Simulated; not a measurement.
**CsH: pressure up to the limit of the methods**

Aim: compress CsH step by step, far beyond the usual range, and follow pressure and electronic structure. Methods of the runs shown: PAW. Its runs: volume scaled by 1 (PAW); volume scaled by 0.9 (PAW); volume scaled by 0.75 (PAW); volume scaled by 0.6 (PAW).

Method: DFT, PBEsol, PAW with the program's default frozen-core files, scalar-relativistic.

## (1) The structure to begin with

The structure is cubic, space group Pm-3m (No. 221). Conventional cell: a = 3.818 Å, b = 3.818 Å, c = 3.818 Å, α = 90.00°, β = 90.00°, γ = 90.00°. Around Cs (site symmetry m-3m) lie 8 H at 3.31 Å. Around H (site symmetry m-3m) lie 8 Cs at 3.31 Å.

Coordinates:

```cif
data_structure
_symmetry_space_group_name_H-M 'P 1'
_symmetry_Int_Tables_number 1
_cell_length_a 3.8184
_cell_length_b 3.8184
_cell_length_c 3.8184
_cell_angle_alpha 90.000
_cell_angle_beta 90.000
_cell_angle_gamma 90.000
_cell_volume 55.67
loop_
_atom_site_label
_atom_site_type_symbol
_atom_site_fract_x
_atom_site_fract_y
_atom_site_fract_z
_atom_site_occupancy
Cs1 Cs 0.00000 0.00000 0.00000 1
H1 H 0.50000 0.50000 0.50000 1
```

Whether this phase is the stable one at these pressures isn't tested.

Atoms are numbered in the order of the input: Cs1, H2.

## (2) Volume scaled by 1, PAW

Input file input.yaml:

```yaml
crystal:
  lattice:
    - [3.81840854, 0.0, 0.0]
    - [0.0, 3.81840854, 0.0]
    - [0.0, 0.0, 3.81840854]
  atoms:
    - { symbol: Cs, position: [0.0, 0.0, 0.0] }
    - { symbol: H, position: [0.5, 0.5, 0.5] }
kpoints:
  mp_grid: { grid: [7, 7, 7] }
  band_path:
    path:
      - [0.0, 0.0, 0.0]
      - [0.0, 0.5, 0.0]
      - [0.5, 0.5, 0.0]
      - [0.0, 0.0, 0.0]
      - [0.5, 0.5, 0.5]
      - [0.0, 0.5, 0.0]
      - [0.5, 0.5, 0.5]
      - [0.5, 0.5, 0.0]
    npoints: 6
scf:
  occupations: { method: fermi_dirac, width: 0.03 }
hamiltonian:
  xc: pbesol
  pseudopotentials: { kind: paw }
output:
  forces: true
  stress: true
  eigenvalues: true
  efg: { contact_densities: true }
  populations: true
  write_density: true
  write_potential: true
  elf: true
  volumetric_format: npy
```

On the command line:

```console
dft run input.yaml --threads 1 --pin off --max-ram 2048MiB --backend cpu --events-out ev --progress --plain --runs-dir out
```

Log:

```text
Cs: output.efg is read without spin–orbit coupling, which moves field gradients at and beside such atoms by some per cent and up to a factor of two; PAW files take it under magnetization.noncollinear and magnetization.spin_orbit
Engine: dft
Pseudopotentials: kind: paw
Pseudopotential: Cs, paw, valence charge 9, recommended cutoff 420 eV (normal)
Pseudopotential: H, paw, valence charge 1, recommended cutoff 420 eV (normal)
Functional definition: PBEsol
  exchange = pbesol_x
  correlation = pbesol_c
Crystal: 2 atoms, lattice volume = 55.673 Å³
Basis set: ecut = 420 eV, 1045 PW (Γ), exchange–correlation on 54×54×54 points (8 copies of the dense FFT grid, shifted against one another)
Bands: 9, of which v1, the nominal top of the filled ones, is band 5 counted from 1 (4 counted from 0)
Symmetry: 48 space group operations
Space group: Pm-3m (ITA 221), of the structure as read, at distance tolerance 3.8e-5 Å
k-points: 20 of 343
Non-local potential: Cs, projectors of the file, l = 0: 3, l = 1: 2, l = 2: 2, l = 3: 2
Non-local potential: H, projectors of the file, l = 0: 2, l = 1: 1
PAW form: soft (Blöchl's): semilocal exchange-correlation on the pseudo side does not see the compensation charge
PAW frozen core: Cs, regenerated for the run's functional, and the local potential with it (the file was generated under x = pbe(κ = 0.804, μ = 0.2195149727645171), c = pbe(β = 0.06672455060314922))
PAW one-centre angular grid: Cs, 194 points (default); XC on 64 Gauss nodes
PAW one-centre angular grid: H, 110 points (default); XC on 64 Gauss nodes
Initial density: superposition of atomic densities (neutral atoms: chi_scale 0, normalization atom), corrected by the library's trained network
Initial wavefunctions: pseudopotential atomic-orbital guess
Functional: x = pbesol(κ = 0.804, μ = 0.12345679012345678), c = pbesol(β = 0.046)
SCF iter   1: F=—  HF=-5601.764490 eV  |F-HF|=—  |Δ(HF+E_count)|=         —  Δρ=5.50e-3  dr2=2.15e-2  ethr=1.77e-3  ⟨swp⟩=6.8  Hψ=1550  notcnv=0
preconditioner: auto → none  [insulator: Δε(μ)=2.729 eV  Ē_g=11.705 eV  σ=0.030 eV  W_gap=1.00  n_scr=6 (ndim 8)  ℏωp=14.1 eV  f_vac=0.000  D(μ)=0.00/eV (n_scr^D=0)  ε∞_Penn≈2.4]
SCF iter   2: F=—  HF=-5601.757112 eV  |F-HF|=—  |Δ(HF+E_count)|=   7.38e-3  Δρ=9.12e-4  dr2=5.27e-4  ethr=2.15e-4  ⟨swp⟩=2.0  Hψ=424  notcnv=0
SCF iter   3: F=—  HF=-5601.757036 eV  |F-HF|=—  |Δ(HF+E_count)|=   7.66e-5  Δρ=2.85e-4  dr2=4.14e-5  ethr=5.27e-6  ⟨swp⟩=2.0  Hψ=241  notcnv=0
SCF iter   4: F=—  HF=-5601.757056 eV  |F-HF|=—  |Δ(HF+E_count)|=   2.05e-5  Δρ=6.27e-5  dr2=1.12e-6  ethr=4.14e-7  ⟨swp⟩=3.0  Hψ=277  notcnv=0
iter 5 did not close the SCF: its close was put off for the readings that it lacked (scf_convergence_deferred on its scf_iter line)
SCF iter   5: F=-5601.757058 eV  HF=-5601.757058 eV  |F-HF|=1.59e-8  |Δ(HF+E_count)|=   1.53e-6  Δρ=6.23e-6  dr2=2.32e-8  ethr=1.12e-8  ⟨swp⟩=2.1  Hψ=266  notcnv=0
SCF iter   6: F=-5601.757058 eV  HF=-5601.757058 eV  |F-HF|=5.82e-11  |Δ(HF+E_count)|=   1.20e-8  Δρ=5.04e-7  dr2=8.43e-11  ethr=2.32e-10  ⟨swp⟩=5.2  Hψ=938  notcnv=0
SCF 1 converged in 6 iterations: F = -5601.757058 eV  dr2 = 8.43e-11
NSCF: frozen V_eff on 43 k-points
SCF converged after 6 iterations
Free energy (F): -5601.757058 eV
Harris-Foulkes:  -5601.757058 eV  (|F-HF|=5.82e-11)
Internal energy: -5601.757058 eV  (E = F + TS)
E sigma→0 (E₀):  -5601.757058 eV
Fermi energy:    5.513073 eV
--- Per-component energies (eV) ---
  E_band       = -52.308510
  E_kinetic    = 154.875431
  E_local      = -235.971168  (includes V_loc(G=0)·N_el)
  E_nonlocal   = 32.340861
  E_hartree    = 78.158420
  E_xc         = -181.538258
  E_vxc        = -137.697958  (∫ρ·V_xc dr)
  E_paw        = -4983.857373  (= ΣΔE_a)
  E_vpaw       = -22.171500  (= ΣTr[D̂ρ^β])
  E_aug_tail   = -0.001014  (compensation charges beyond the density's cutoff)
  E_ewald      = -465.908117
  E_core_change = 0.144160  (= ΣΔE_core)
  E_smearing   = -0.000000  (= −TS)
  E_closure    = -0.000000  (closes the sum)
  Σ components = -5601.757058   (vs F -5601.757058, Δ=0.00e0)
--- Forces (eV/Å), atoms counted from 1 ---
  atom   1  Cs    -0.00000000     0.00000000    -0.00000000
  atom   2  H      0.00000000     0.00000000    -0.00000000
  max |Σ_I F_I| component: 9.08e-31 eV/Å
--- Stress (GPa, compression-positive) ---
       -0.920954      -0.000000       0.000000
       -0.000000      -0.920954       0.000000
        0.000000       0.000000      -0.920954
  P = ⅓ Tr σ = -0.9210 GPa (-9.210 kbar)
--- PAW observables at the nuclei: V_zz in 10²¹ V/m², potentials from the cell's mean, atoms counted from 1 ---
  atom   1  Cs V_zz =    -0.000000   η = 0.0000   by run symmetry: forbidden
            electrostatic potential = -9372.958199 V   contact ρ = 1897988.888807 e/Å³
  atom   2  H  V_zz =    -0.000000   η = 0.0000   by run symmetry: forbidden
            electrostatic potential = -42.412250 V   contact ρ = 2.398670 e/Å³
--- Band table (eV; the first three rows and the last of 20) ---
  k-point 0: bands = ["-17.4985", "-3.5510", "-3.5510", "-3.5510", "2.2787", "7.5669", "7.5669", "11.4223", "13.7588"]
  k-point 1: bands = ["-17.4697", "-3.8979", "-3.5220", "-3.5220", "2.5913", "7.6886", "7.9383", "10.8788", "12.3434"]
  k-point 2: bands = ["-17.4036", "-4.5652", "-3.4556", "-3.4556", "3.2784", "7.8117", "8.0037", "11.1002", "11.1002"]
  k-point 19: bands = ["-17.0707", "-4.5160", "-4.5011", "-4.5011", "4.0653", "7.1021", "7.1021", "7.6135", "14.0458"]
--- Löwdin populations: 2 sites ---
  site symbol       q [e]
     0     Cs      8.3171
     1      H      1.5728
  spilling = 0.011008 (of n_electrons = 10.000000)
```

Wall time 2.4 s (1 thread of Intel Xeon Platinum 8488C (Sapphire Rapids), shared host); peak memory 0.41 GiB.

Read from it: pressure -0.92 GPa; gap 2.45 eV, indirect from R to X.

At the corners of the path (eV, zero at the valence-band top):

| point | band 2 | band 3 | band 4 | band 5 | band 6 | band 7 | band 8 |
| --- | --- | --- | --- | --- | --- | --- | --- |
| Γ | -7.88 | -7.88 | -7.88 | -2.05 | 3.23 | 3.23 | 7.09 |
| X | -9.42 | -7.72 | -7.72 | -0.26 | 2.45 | 4.04 | 6.00 |
| M | -9.10 | -9.10 | -7.58 | -1.28 | 4.30 | 6.28 | 6.52 |
| Γ | -7.88 | -7.88 | -7.88 | -2.05 | 3.23 | 3.23 | 7.09 |
| R | -8.87 | -8.87 | -8.87 | 0.00 | 2.58 | 2.58 | 2.58 |
| X | -9.42 | -7.72 | -7.72 | -0.26 | 2.45 | 4.04 | 6.00 |
| R | -8.87 | -8.87 | -8.87 | 0.00 | 2.58 | 2.58 | 2.58 |
| M | -9.10 | -9.10 | -7.58 | -1.28 | 4.30 | 6.28 | 6.52 |

Density in a lattice plane of the grid's cell (edges 3.82 and 3.82 Å, at 0.000 of the third edge), which holds Cs.

Ten even steps from '0' (-0.06 e/Å³) to '9' (1.14 e/Å³):
```
125899742110001124799852
568998642110001124689986
999986432110001123468999
999865321100000112356899
776543211100000111234567
443322111000000011122334
222111100000000000111122
111110000000000000001111
110000000000000000000001
000000000000000000000000
110000000000000000000001
111110000000000000001111
222111100000000000111122
443322111000000011122334
776543211100000111234567
999865321100000112356899
999986432110001123468999
568998642110001124689986
125899742110001124799852
014799743111011134799741
```
Columns run along the first of these edges and rows up along the second, over one cell in 24 and 20 even steps from the bottom left corner. Atoms in the plane (fractional): Cs at (0.00, 0.00).

ELF in the same plane.

Ten even steps from '0' (0.01) to '9' (0.90):
```
002589998520002589998520
125799997520002579999752
778999986310001368999987
999999875200000257899999
999998752100000125789999
999886421000000012468899
777653110000000001135677
333211000000000000011233
000000000000000000000000
000000000000000000000000
000000000000000000000000
333211000000000000011233
777653110000000001135677
999886421000000012468899
999998752100000125789999
999999875200000257899999
778999986310001368999987
125799997520002579999752
002589998520002589998520
001489998520002589998410
```
Columns run along the first of these edges and rows up along the second, over one cell in 24 and 20 even steps from the bottom left corner. Atoms in the plane (fractional): Cs at (0.00, 0.00).

Both are smooth fields of the valence electrons: close to the nuclei they are not physical.

Maxima of ELF outside the ion cores: 1.00 at H.

## (3) Volume scaled by 0.9, PAW

Changes to input.yaml since step 2:

```diff
@@ -2,5 +2,5 @@
   lattice:
-    - [3.81840854, 0.0, 0.0]
-    - [0.0, 3.81840854, 0.0]
-    - [0.0, 0.0, 3.81840854]
+    - [3.6866329115, 0.0, 0.0]
+    - [0.0, 3.6866329115, 0.0]
+    - [0.0, 0.0, 3.6866329115]
   atoms:
@@ -32,5 +32 @@
   populations: true
-  write_density: true
-  write_potential: true
-  elf: true
-  volumetric_format: npy
```

On the command line:

```console
dft run input.yaml --threads 1 --pin off --max-ram 2048MiB --backend cpu --events-out ev --progress --plain --runs-dir out
```

Log, cut to the lines that bear on the results:

```text
Cs: output.efg is read without spin–orbit coupling, which moves field gradients at and beside such atoms by some per cent and up to a factor of two; PAW files take it under magnetization.noncollinear and magnetization.spin_orbit
[...]
[... 4 set-up lines as earlier in the session ...]
[...]
Crystal: 2 atoms, lattice volume = 50.106 Å³
Basis set: ecut = 420 eV, 949 PW (Γ), exchange–correlation on 50×50×50 points (8 copies of the dense FFT grid, shifted against one another)
Bands: 9, of which v1, the nominal top of the filled ones, is band 5 counted from 1 (4 counted from 0)
[... 1 set-up line as earlier in the session ...]
Space group: Pm-3m (ITA 221), of the structure as read, at distance tolerance 3.7e-5 Å
k-points: 20 of 343
[...]
  atom   2  H      0.00000000    -0.00000000    -0.00000000
[...]
--- Stress (GPa, compression-positive) ---
        0.483850       0.000000       0.000000
        0.000000       0.483850       0.000000
        0.000000       0.000000       0.483850
  P = ⅓ Tr σ = 0.4838 GPa (4.838 kbar)
--- PAW observables at the nuclei: V_zz in 10²¹ V/m², potentials from the cell's mean, atoms counted from 1 ---
  atom   1  Cs V_zz =    +0.000000   η = 0.0000   by run symmetry: forbidden
            electrostatic potential = -9374.216394 V   contact ρ = 1897990.337844 e/Å³
  atom   2  H  V_zz =    +0.000000   η = 0.0000   by run symmetry: forbidden
            electrostatic potential = -43.641148 V   contact ρ = 2.443545 e/Å³
--- Band table (eV; the first three rows and the last of 20) ---
  k-point 0: bands = ["-16.6311", "-2.4595", "-2.4595", "-2.4595", "3.0252", "8.3709", "8.3709", "13.1167", "15.2734"]
[...]
--- Löwdin populations: 2 sites ---
  site symbol       q [e]
     0     Cs      8.2998
     1      H      1.5790
  spilling = 0.012116 (of n_electrons = 10.000000)
```

Run time: 2.3 s. Hardware: 1 thread of Intel Xeon Platinum 8488C (Sapphire Rapids), shared host; peak memory 0.41 GiB.

This run gives: pressure 0.48 GPa; gap 2.53 eV, direct at R.

## (4) Volume scaled by 0.75, PAW

Changes to input.yaml since step 3:

```diff
@@ -2,5 +2,5 @@
   lattice:
-    - [3.6866329115, 0.0, 0.0]
-    - [0.0, 3.6866329115, 0.0]
-    - [0.0, 0.0, 3.6866329115]
+    - [3.4692543949, 0.0, 0.0]
+    - [0.0, 3.4692543949, 0.0]
+    - [0.0, 0.0, 3.4692543949]
   atoms:
```

On the command line:

```console
dft run input.yaml --threads 1 --pin off --max-ram 2048MiB --backend cpu --events-out ev --progress --plain --runs-dir out
```

Log, cut to the lines that bear on the results:

```text
Cs: output.efg is read without spin–orbit coupling, which moves field gradients at and beside such atoms by some per cent and up to a factor of two; PAW files take it under magnetization.noncollinear and magnetization.spin_orbit
[...]
[... 4 set-up lines as earlier in the session ...]
[...]
Crystal: 2 atoms, lattice volume = 41.755 Å³
Basis set: ecut = 420 eV, 799 PW (Γ), exchange–correlation on 48×48×48 points (8 copies of the dense FFT grid, shifted against one another)
Bands: 9, of which v1, the nominal top of the filled ones, is band 5 counted from 1 (4 counted from 0)
[... 1 set-up line as earlier in the session ...]
Space group: Pm-3m (ITA 221), of the structure as read, at distance tolerance 3.5e-5 Å
k-points: 20 of 343
[...]
  atom   2  H      0.00000000     0.00000000     0.00000000
[...]
--- Stress (GPa, compression-positive) ---
        5.209815       0.000000       0.000000
        0.000000       5.209815       0.000000
       -0.000000       0.000000       5.209815
  P = ⅓ Tr σ = 5.2098 GPa (52.098 kbar)
--- PAW observables at the nuclei: V_zz in 10²¹ V/m², potentials from the cell's mean, atoms counted from 1 ---
  atom   1  Cs V_zz =    +0.000000   η = 0.0000   by run symmetry: forbidden
            electrostatic potential = -9376.711424 V   contact ρ = 1897992.991123 e/Å³
  atom   2  H  V_zz =    -0.000000   η = 0.0000   by run symmetry: forbidden
            electrostatic potential = -46.071569 V   contact ρ = 2.536144 e/Å³
--- Band table (eV; the first three rows and the last of 20) ---
  k-point 0: bands = ["-15.0151", "-0.3007", "-0.3007", "-0.3007", "4.6100", "9.9654", "9.9654", "16.5542", "17.9901"]
[...]
--- Löwdin populations: 2 sites ---
  site symbol       q [e]
     0     Cs      8.2542
     1      H      1.5979
  spilling = 0.014782 (of n_electrons = 10.000000)
```

It took 2.2 s on 1 thread of Intel Xeon Platinum 8488C (Sapphire Rapids), shared host; peak memory 0.4 GiB.

In short: pressure 5.21 GPa; gap 2.11 eV, indirect from X to R.

## (5) Volume scaled by 0.6, PAW

Changes to input.yaml since step 4:

```diff
@@ -2,5 +2,5 @@
   lattice:
-    - [3.4692543949, 0.0, 0.0]
-    - [0.0, 3.4692543949, 0.0]
-    - [0.0, 0.0, 3.4692543949]
+    - [3.2205704921, 0.0, 0.0]
+    - [0.0, 3.2205704921, 0.0]
+    - [0.0, 0.0, 3.2205704921]
   atoms:
```

On the command line:

```console
dft run input.yaml --threads 1 --pin off --max-ram 2048MiB --backend cpu --events-out ev --progress --plain --runs-dir out
```

Log:

```text
Cs: output.efg is read without spin–orbit coupling, which moves field gradients at and beside such atoms by some per cent and up to a factor of two; PAW files take it under magnetization.noncollinear and magnetization.spin_orbit
[... 7 set-up lines as earlier in the session ...]
Crystal: 2 atoms, lattice volume = 33.404 Å³
Basis set: ecut = 420 eV, 619 PW (Γ), exchange–correlation on 48×48×48 points (8 copies of the dense FFT grid, shifted against one another)
Bands: 9, of which v1, the nominal top of the filled ones, is band 5 counted from 1 (4 counted from 0)
[... 1 set-up line as earlier in the session ...]
Space group: Pm-3m (ITA 221), of the structure as read, at distance tolerance 3.2e-5 Å
k-points: 20 of 343
[... 9 set-up lines as earlier in the session ...]
SCF iter   1: F=—  HF=-5601.094237 eV  |F-HF|=—  |Δ(HF+E_count)|=         —  Δρ=7.55e-3  dr2=2.83e-2  ethr=1.77e-3  ⟨swp⟩=7.8  Hψ=1527  notcnv=0
preconditioner: auto → none  [insulator: Δε(μ)=1.607 eV  Ē_g=12.971 eV  σ=0.030 eV  W_gap=1.00  n_scr=6 (ndim 8)  ℏωp=18.2 eV  f_vac=0.000  D(μ)=0.00/eV (n_scr^D=0)  ε∞_Penn≈3.0]
SCF iter   2: F=—  HF=-5601.082629 eV  |F-HF|=—  |Δ(HF+E_count)|=   1.16e-2  Δρ=1.42e-3  dr2=6.22e-4  ethr=2.83e-4  ⟨swp⟩=2.7  Hψ=469  notcnv=0
SCF iter   3: F=—  HF=-5601.082813 eV  |F-HF|=—  |Δ(HF+E_count)|=   1.84e-4  Δρ=6.48e-4  dr2=8.37e-5  ethr=6.22e-6  ⟨swp⟩=2.1  Hψ=228  notcnv=0
SCF iter   4: F=—  HF=-5601.082885 eV  |F-HF|=—  |Δ(HF+E_count)|=   7.29e-5  Δρ=3.10e-5  dr2=1.48e-7  ethr=8.37e-7  ⟨swp⟩=2.5  Hψ=277  notcnv=0
iter 5 did not close the SCF: its close was put off for the readings that it lacked (scf_convergence_deferred on its scf_iter line)
SCF iter   5: F=-5601.082886 eV  HF=-5601.082886 eV  |F-HF|=4.89e-9  |Δ(HF+E_count)|=   2.14e-7  Δρ=6.16e-6  dr2=3.71e-9  ethr=1.48e-9  ⟨swp⟩=2.1  Hψ=277  notcnv=0
SCF iter   6: F=-5601.082886 eV  HF=-5601.082886 eV  |F-HF|=6.37e-12  |Δ(HF+E_count)|=   5.25e-9  Δρ=2.71e-7  dr2=1.64e-11  ethr=3.71e-11  ⟨swp⟩=1.6  Hψ=563  notcnv=0
SCF 1 converged in 6 iterations: F = -5601.082886 eV  dr2 = 1.64e-11
NSCF: frozen V_eff on 43 k-points
SCF converged after 6 iterations
Free energy (F): -5601.082886 eV
Harris-Foulkes:  -5601.082886 eV  (|F-HF|=6.37e-12)
Internal energy: -5601.082886 eV  (E = F + TS)
E sigma→0 (E₀):  -5601.082886 eV
Fermi energy:    10.631410 eV
--- Per-component energies (eV) ---
  E_band       = 0.459467
  E_kinetic    = 162.618995
  E_local      = -119.960926  (includes V_loc(G=0)·N_el)
  E_nonlocal   = 32.923374
  E_hartree    = 44.940039
  E_xc         = -185.244134
  E_vxc        = -142.663798  (∫ρ·V_xc dr)
  E_paw        = -4984.108083  (= ΣΔE_a)
  E_vpaw       = -22.337135  (= ΣTr[D̂ρ^β])
  E_aug_tail   = -0.001157  (compensation charges beyond the density's cutoff)
  E_ewald      = -552.395154
  E_core_change = 0.144160  (= ΣΔE_core)
  E_smearing   = -0.000000  (= −TS)
  E_closure    = -0.000000  (closes the sum)
  Σ components = -5601.082886   (vs F -5601.082886, Δ=0.00e0)
--- Forces (eV/Å), atoms counted from 1 ---
  atom   1  Cs    -0.00000000     0.00000000    -0.00000000
  atom   2  H      0.00000000    -0.00000000     0.00000000
  max |Σ_I F_I| component: 3.12e-31 eV/Å
--- Stress (GPa, compression-positive) ---
       18.468759       0.000000       0.000000
        0.000000      18.468759       0.000000
        0.000000       0.000000      18.468759
  P = ⅓ Tr σ = 18.4688 GPa (184.688 kbar)
--- PAW observables at the nuclei: V_zz in 10²¹ V/m², potentials from the cell's mean, atoms counted from 1 ---
  atom   1  Cs V_zz =    +0.000000   η = 0.0000   by run symmetry: forbidden
            electrostatic potential = -9380.439841 V   contact ρ = 1897996.837453 e/Å³
  atom   2  H  V_zz =    +0.000000   η = 0.0000   by run symmetry: forbidden
            electrostatic potential = -49.608896 V   contact ρ = 2.677934 e/Å³
--- Band table (eV; the first three rows and the last of 20) ---
  k-point 0: bands = ["-12.8510", "2.8871", "2.8871", "2.8871", "7.1628", "12.3368", "12.3368", "21.7234", "21.7234"]
  k-point 1: bands = ["-12.7250", "1.6660", "2.9882", "2.9882", "7.8353", "12.5254", "13.4517", "19.4987", "19.8790"]
  k-point 2: bands = ["-12.4172", "-0.2400", "3.2285", "3.2285", "8.8473", "13.0300", "14.5827", "17.8904", "17.8904"]
  k-point 19: bands = ["-10.8119", "0.2635", "0.2884", "0.2884", "8.3673", "11.5262", "11.5262", "12.5574", "23.0111"]
--- Löwdin populations: 2 sites ---
  site symbol       q [e]
     0     Cs      8.1856
     1      H      1.6262
  spilling = 0.018820 (of n_electrons = 10.000000)
```

Wall time 2.1 s (1 thread of Intel Xeon Platinum 8488C (Sapphire Rapids), shared host); peak memory 0.4 GiB.

Result: pressure 18.47 GPa; gap 1.28 eV, indirect from X to R.

At the corners of the path (eV, zero at the valence-band top):

```
point  band 2  band 3  band 4  band 5  band 6  band 7  band 8
    Γ   -7.06   -7.06   -7.06   -2.78    2.39    2.39   11.78
    X  -11.56   -6.48   -6.48    0.00    3.42    3.73    6.65
    M  -10.48  -10.48   -5.96   -3.35    5.31    7.97    8.11
    Γ   -7.06   -7.06   -7.06   -2.78    2.39    2.39   11.78
    R   -9.73   -9.73   -9.73   -1.05    1.28    1.28    1.28
    X  -11.56   -6.48   -6.48    0.00    3.42    3.73    6.65
    R   -9.73   -9.73   -9.73   -1.05    1.28    1.28    1.28
    M  -10.48  -10.48   -5.96   -3.35    5.31    7.97    8.11
```

## (6) The series in one table

| method | volume over the first | volume (Å³/atom) | pressure (GPa) | gap (eV) | SCF cycles, all passes | time |
| --- | --- | --- | --- | --- | --- | --- |
| PAW | 1 | 27.837 | -0.92 | 2.45 | 6 | 2.4 s |
| PAW | 0.9 | 25.053 | 0.48 | 2.53 | 6 | 2.3 s |
| PAW | 0.75 | 20.877 | 5.21 | 2.11 | 6 | 2.2 s |
| PAW | 0.6 | 16.702 | 18.47 | 1.28 | 6 | 2.1 s |

## (7) Results

| quantity | value |
| --- | --- |
| PAW pressure at 0.6 of the volume | 18.5 GPa |
| fitted bulk modulus at zero pressure (PAW) | 14.6 GPa |
| its pressure derivative | 4.82 |

What this shows: At 0.6 of the starting volume PAW gives 18.5 GPa. One third-order Birch-Murnaghan curve follows these points (B₀ = 14.6 GPa, B′ = 4.82, misfit at most 0.01 GPa). A fit over so wide a range leans to the high pressures, so B₀ can be off by several per cent. The gap goes from 2.45 to 1.28 eV. No all-electron run checks these rows here, and frozen cores can fail under such compression. The ions are at rest, and the electrons smeared by 0.03 eV. Spin-orbit coupling is left out, though the cell holds Cs; in elements this heavy it can shift bands and gaps by tenths of an eV.

These are semilocal Kohn-Sham gaps, which aren't the measured quantity. Such gaps usually fall short of the measured ones.
